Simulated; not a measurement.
**Ti3Ag: response to strain**

Ti3Ag is deformed so: zz strain of -1 %. What stress and forces result, by LAPW, PAW and all-electron datasets made for the crystal?

Program: an electronic-structure code. Level of theory: DFT LDA, scalar-relativistic. These are calculated values, not measurements.

### 1 Starting point

The structure is tetragonal, space group P4/mmm (No. 123). The conventional cell has a = 4.187 Å, b = 4.187 Å, c = 3.950 Å, α = 90.00°, β = 90.00°, γ = 90.00°. Ti (site symmetry mmm) is surrounded by 8 Ti at 2.88 to 2.96 Å and 4 Ag at 2.88 Å. Ti (site symmetry 4/mmm) has 8 Ti at 2.88 Å and 4 Ag at 2.96 Å in its first shell of neighbours. Around Ag (site symmetry 4/mmm) lie 12 Ti at 2.88 to 2.96 Å.

Coordinates:

```cif
data_structure
_symmetry_space_group_name_H-M 'P4/mmm'
_symmetry_Int_Tables_number 123
_cell_length_a 4.1870
_cell_length_b 4.1870
_cell_length_c 3.9500
_cell_angle_alpha 90.000
_cell_angle_beta 90.000
_cell_angle_gamma 90.000
_cell_volume 69.25
loop_
_atom_site_label
_atom_site_type_symbol
_atom_site_symmetry_multiplicity
_atom_site_Wyckoff_symbol
_atom_site_fract_x
_atom_site_fract_y
_atom_site_fract_z
_atom_site_occupancy
Ti1 Ti 2 e 0.00000 0.50000 0.50000 1
Ti2 Ti 1 c 0.50000 0.50000 0.00000 1
Ag1 Ag 1 a 0.00000 0.00000 0.00000 1
```

The file gives the conventional cell by its symmetry; the runs use the cell typed in the input.

Atoms are numbered in the order of the input: Ti1, Ti2, Ti3, Ag4.

### 2 The deformed structure

Space group P4/mmm before, P4/mmm after.

### 3 All-electron LAPW

input.yaml reads:

```yaml
crystal:
  lattice:
    - [4.187, 0.0, 0.0]
    - [0.0, 4.187, 0.0]
    - [0.0, 0.0, 3.9105]
  atoms:
    - { symbol: Ti, position: [0.0, 0.5, 0.5] }
    - { symbol: Ti, position: [0.5, 0.0, 0.5] }
    - { symbol: Ti, position: [0.5, 0.5, 0.0] }
    - { symbol: Ag, position: [0.0, 0.0, 0.0] }
kpoints:
  mp_grid: { grid: [9, 9, 9] }
  band_path:
    path:
      - [0.0, 0.0, 0.0]
      - [0.0, 0.5, 0.0]
      - [0.5, 0.5, 0.0]
      - [0.0, 0.0, 0.0]
      - [0.0, 0.0, 0.5]
      - [0.0, 0.5, 0.5]
      - [0.5, 0.5, 0.5]
      - [0.0, 0.0, 0.5]
      - [0.0, 0.5, 0.0]
    npoints: 5
scf:
  occupations: { method: fermi_dirac, width: 0.08 }
hamiltonian:
  xc: lda
  pseudopotentials: { kind: all_electron, lapw: { basis_error: 0.0005 } }
output:
  forces: true
  stress: true
  eigenvalues: true
```

On the command line:

```bash
$ dft run input.yaml --threads 1 --pin off --max-ram 4096MiB --backend cpu --events-out ev --progress --plain --runs-dir out
```

The log of the run (excerpt; [...] marks lines left out):

```text
LAPW: plane waves up to 8.119 Å⁻¹, error target 5.0e-4 eV per atom; small_component_spin mean_spin; Ti in spheres of 1.402 Å, 12 of its electrons in bands, Dirac shells []; Ag in spheres of 1.462 Å, 19 of its electrons in bands, Dirac shells []
[...]
Pseudopotentials: kind: all_electron
Pseudopotential: Ti, LAPW, valence charge 12, Koelling and Harmon's equation, gaussian nucleus
Pseudopotential: Ag, LAPW, valence charge 19, Koelling and Harmon's equation, gaussian nucleus
Functional definition: SPW92
[...]
Crystal: 4 atoms, lattice volume = 68.555 Å³
Basis set: ecut = 251.1501063746524 eV, 611 PW (Γ), exchange–correlation at level 2
Bands: 33, of which v1, the nominal top of the filled ones, is band 28 counted from 1 (27 counted from 0)
Symmetry: 16 space group operations
Space group: P4/mmm (ITA 123), of the structure as read, at distance tolerance 4.1e-5 Å
k-points: 75 of 729
[...]
SCF iter   1: F=—  HF=-214078.791958 eV  |F-HF|=—  |Δ(HF+E_count)|=         —  Δρ=5.27e-2  dr2=4.97e0  ethr=9.02e-3  ⟨swp⟩=2.0  Hψ=18750  notcnv=0
[...]
the basis was enlarged: its passes take 429.3 KiB over the memory plan, 1 of 1 planned eigensolver slots
[...]
SCF iter  13: F=-214075.966932 eV  HF=-214075.966932 eV  |F-HF|=6.82e-8  |Δ(HF+E_count)|=   9.64e-8  Δρ=4.68e-6  dr2=3.20e-8  ethr=6.70e-10  ⟨swp⟩=2.0  Hψ=7926  notcnv=0
[...]
NSCF: frozen V_eff on 41 k-points
SCF converged after 13 iterations
Free energy (F): -214075.966932 eV
[...]
E sigma→0 (E₀):  -214075.888960 eV
Entropy (-TS):   -0.155946 eV (-38.986 meV/atom)
Fermi energy:    14.817715 eV
[...]
--- Forces (eV/Å), atoms counted from 1 ---
  atom   1  Ti    -0.00000000     0.00000000     0.00000000
  atom   2  Ti    -0.00000000    -0.00000000     0.00000000
  atom   3  Ti    -0.00000000    -0.00000000     0.00000000
  atom   4  Ag    -0.00000000     0.00000000     0.00000000
[...]
--- Stress (GPa, compression-positive) ---
       -9.757725       0.000000       0.000000
        0.000000      -9.757725       0.000000
        0.000000       0.000000      -7.313903
  P = ⅓ Tr σ = -8.9431 GPa (-89.431 kbar)
--- Band table (eV; the first three rows and the last of 75) ---
[...]
```

Run time: 88 s. Hardware: 1 thread of Arm Neoverse V1, shared host; peak memory 0.66 GiB.

In short: pressure -8.94 GPa; no gap.

### 4 PAW on the default files

input.yaml reads:

```yaml
crystal:
  lattice:
    - [4.187, 0.0, 0.0]
    - [0.0, 4.187, 0.0]
    - [0.0, 0.0, 3.9105]
  atoms:
    - { symbol: Ti, position: [0.0, 0.5, 0.5] }
    - { symbol: Ti, position: [0.5, 0.0, 0.5] }
    - { symbol: Ti, position: [0.5, 0.5, 0.0] }
    - { symbol: Ag, position: [0.0, 0.0, 0.0] }
kpoints:
  mp_grid: { grid: [9, 9, 9] }
scf:
  occupations: { method: fermi_dirac, width: 0.08 }
hamiltonian:
  xc: lda
  pseudopotentials: { kind: paw }
output:
  forces: true
  stress: true
  eigenvalues: true
  efg: { contact_densities: true }
  write_density: true
  write_potential: true
  elf: true
  volumetric_format: npy
```

On the command line:

```bash
$ dft run input.yaml --threads 1 --pin off --max-ram 4096MiB --backend cpu --events-out ev --progress --plain --runs-dir out
```

The log of the run (excerpt; [...] marks lines left out):

```text
Ag: output.efg is read without spin–orbit coupling, which moves field gradients at and beside such atoms by some per cent and up to a factor of two; PAW files take it under magnetization.noncollinear and magnetization.spin_orbit
[...]
Pseudopotentials: kind: paw
Pseudopotential: Ti, paw, valence charge 12, recommended cutoff 420 eV (normal)
Pseudopotential: Ag, paw, valence charge 19, recommended cutoff 420 eV (normal)
Functional definition: SPW92
[...]
Crystal: 4 atoms, lattice volume = 68.555 Å³
Basis set: ecut = 420 eV, 1325 PW (Γ)
Bands: 33, of which v1, the nominal top of the filled ones, is band 28 counted from 1 (27 counted from 0)
Symmetry: 16 space group operations
Space group: P4/mmm (ITA 123), of the structure as read, at distance tolerance 4.1e-5 Å
k-points: 75 of 729
[...]
--- Stress (GPa, compression-positive) ---
       -9.754336       0.000000       0.000000
        0.000000      -9.754336       0.000000
        0.000000       0.000000      -7.307699
  P = ⅓ Tr σ = -8.9388 GPa (-89.388 kbar)
--- PAW observables at the nuclei: V_zz in 10²¹ V/m², potentials from the cell's mean, atoms counted from 1 ---
  atom   1  Ti V_zz =    -0.101500   η = 0.6599   by run symmetry: allowed
            electrostatic potential = -2532.313354 V   contact ρ = 56423.611892 e/Å³
  atom   2  Ti V_zz =    -0.101500   η = 0.6599   by run symmetry: allowed
            electrostatic potential = -2532.313354 V   contact ρ = 56423.611892 e/Å³
  atom   3  Ti V_zz =    -1.074229   η = 0.0000   by run symmetry: allowed
            electrostatic potential = -2532.417615 V   contact ρ = 56423.946608 e/Å³
  atom   4  Ag V_zz =    +0.553308   η = 0.0000   by run symmetry: allowed
            electrostatic potential = -7478.706283 V   contact ρ = 944601.907211 e/Å³
--- Band table (eV; the first three rows and the last of 75) ---
[...]
```

It took 15 s on 1 thread of Arm Neoverse V1, shared host; peak memory 0.46 GiB.

In short: pressure -8.94 GPa; no gap; Vzz Ti1 -0.10 (η = 0.66), Ti3 -1.07 (η = 0.00), Ag4 0.55 (η = 0.00) (10²¹ V/m²).

Density in a lattice plane of the grid's cell (edges 4.19 and 3.91 Å, at 0.000 of the third edge), which holds Ti and Ag.

Values in e/Å³, 12 rows by 12 columns:
```
14.28  9.08  2.58  0.47  0.20  0.15  0.13  0.15  0.20  0.47  2.58  9.08
 4.78  2.99  0.95  0.33  0.20  0.16  0.16  0.16  0.20  0.33  0.95  2.99
 0.72  0.56  0.34  0.23  0.22  0.29  0.33  0.29  0.22  0.23  0.34  0.56
 0.26  0.24  0.20  0.22  0.46  1.73  2.71  1.73  0.46  0.22  0.20  0.24
 0.15  0.15  0.16  0.26  1.25  5.64  7.97  5.64  1.25  0.26  0.16  0.15
 0.13  0.13  0.14  0.29  1.96  7.92 10.12  7.92  1.96  0.29  0.14  0.13
 0.15  0.15  0.16  0.26  1.25  5.64  7.97  5.64  1.25  0.26  0.16  0.15
 0.26  0.24  0.20  0.22  0.46  1.73  2.71  1.73  0.46  0.22  0.20  0.24
 0.72  0.56  0.34  0.23  0.22  0.29  0.33  0.29  0.22  0.23  0.34  0.56
 4.78  2.99  0.95  0.33  0.20  0.16  0.16  0.16  0.20  0.33  0.95  2.99
14.28  9.08  2.58  0.47  0.20  0.15  0.13  0.15  0.20  0.47  2.58  9.08
21.16 13.53  3.88  0.58  0.21  0.15  0.13  0.15  0.21  0.58  3.88 13.53
```
Columns run along the first of these edges and rows up along the second, over one cell in 12 and 12 even steps from the bottom left corner. Atoms in the plane (fractional): Ti at (0.50, 0.50), Ag at (0.00, 0.00).

ELF in the same plane.

Ten even steps from '0' (0.00) to '9' (0.87):
```
987653223444444432235678
776543233333333333234567
555433333221112233333455
433333322111111122333333
222233211122322111233222
233332112456665421123333
333321114676567641112333
444321125753135752112344
444321125641014652112344
444321125753135752112344
333321114676567641112333
233332112456665421123333
222233211122322111233222
433333322111111122333333
555433333221112233333455
776543233333333333234567
987653223444444432235678
998654223445554432245689
```
Columns run along the first of these edges and rows up along the second, over one cell in 24 and 18 even steps from the bottom left corner. Atoms in the plane (fractional): Ti at (0.50, 0.50), Ag at (0.00, 0.00).

Both are smooth fields of the valence electrons: close to the nuclei they are not physical.

Maxima of ELF outside the ion cores: 0.67 between the atoms, 2.0 Å from Ti.

### 5 Datasets made for this crystal

Changes to input.yaml since step 4:

```diff
@@ -16,3 +16,3 @@
   xc: lda
-  pseudopotentials: { kind: paw }
+  pseudopotentials: { kind: all_electron, datasets: crystal }
 output:
@@ -22,5 +22 @@
   efg: { contact_densities: true }
-  write_density: true
-  write_potential: true
-  elf: true
-  volumetric_format: npy
```

On the command line:

```bash
$ dft run input.yaml --threads 1 --pin off --max-ram 4096MiB --backend cpu --events-out ev --progress --plain --runs-dir out
```

The log of the run (excerpt; [...] marks lines left out):

```text
[...]
band count auto-derived: 41 (N_el = 55.0; filled up to band 28; 33 by the electrons, moments and atoms)
Ag: output.efg is read without spin–orbit coupling, which moves field gradients at and beside such atoms by some per cent and up to a factor of two; PAW files take it under magnetization.noncollinear and magnetization.spin_orbit
[...]
Pseudopotentials: kind: all_electron
Pseudopotential: Ti, paw, valence charge 12, recommended cutoff 260 eV (normal), Koelling and Harmon's equation, gaussian nucleus
Pseudopotential: Ag, paw, valence charge 19, recommended cutoff 260 eV (normal), Koelling and Harmon's equation, gaussian nucleus
Functional definition: SPW92
[...]
Crystal: 4 atoms, lattice volume = 68.555 Å³
Basis set: ecut = 260 eV, 659 PW (Γ)
Bands: 41, of which v1, the nominal top of the filled ones, is band 28 counted from 1 (27 counted from 0)
[...]
--- Stress (GPa, compression-positive) ---
       -9.755586       0.000000       0.000000
        0.000000      -9.755586       0.000000
        0.000000       0.000000      -7.310992
  P = ⅓ Tr σ = -8.9407 GPa (-89.407 kbar)
--- PAW observables at the nuclei: V_zz in 10²¹ V/m², potentials from the cell's mean, atoms counted from 1 ---
  atom   1  Ti V_zz =    +0.068144   η = 0.5393   by run symmetry: allowed
            electrostatic potential = -2529.276595 V   contact ρ = 56470.129838 e/Å³
  atom   2  Ti V_zz =    +0.068144   η = 0.5393   by run symmetry: allowed
            electrostatic potential = -2529.276595 V   contact ρ = 56470.129838 e/Å³
  atom   3  Ti V_zz =    -1.200063   η = 0.0000   by run symmetry: allowed
            electrostatic potential = -2529.389618 V   contact ρ = 56470.456035 e/Å³
  atom   4  Ag V_zz =    +0.551201   η = 0.0000   by run symmetry: allowed
            electrostatic potential = -7474.645043 V   contact ρ = 944582.757635 e/Å³
--- Band table (eV; the first three rows and the last of 75) ---
[...]
```

Run time: 46 s. Hardware: 1 thread of Arm Neoverse V1, shared host; peak memory 0.8 GiB.

Result: pressure -8.94 GPa; no gap; Vzz Ti1 0.07 (η = 0.54), Ti3 -1.20 (η = 0.00), Ag4 0.55 (η = 0.00) (10²¹ V/m²).

### 6 Stress and forces compared

Stress (GPa, compression positive):

| method | xx | yy | zz | yz | xz | xy |
| --- | --- | --- | --- | --- | --- | --- |
| LAPW | -9.76 | -9.76 | -7.31 | 0.00 | 0.00 | 0.00 |
| PAW | -9.75 | -9.75 | -7.31 | 0.00 | 0.00 | 0.00 |
| crystal datasets | -9.76 | -9.76 | -7.31 | 0.00 | 0.00 | 0.00 |

| method | pressure (GPa) | Vzz Ti1 (10²¹ V/m²) | Vzz Ti3 (10²¹ V/m²) | Vzz Ag4 (10²¹ V/m²) | SCF cycles, by the record's count |
| --- | --- | --- | --- | --- | --- |
| LAPW | -8.94 | – | – | – | 13 |
| PAW | -8.94 | -0.10 | -1.07 | 0.55 | 7 |
| crystal datasets | -8.94 | 0.07 | -1.20 | 0.55 | 15 |

### 7 Results

| quantity | value |
| --- | --- |
| pressure | LAPW -8.94, PAW -8.94, crystal datasets -8.94 GPa |
| largest shear or deviatoric stress (LAPW) | 1.63 GPa |

What this shows: The largest part of the stress beyond the pressure is 1.63 GPa in size, in the zz component; the atoms are carried along and not relaxed. No run of the undeformed cell stands beside it, so pressure and stress hold what the given cell had before the change, as far as its symmetry allows. PAW: stress within 0.01 GPa of LAPW. Crystal datasets: stress within 0.01 GPa of LAPW.
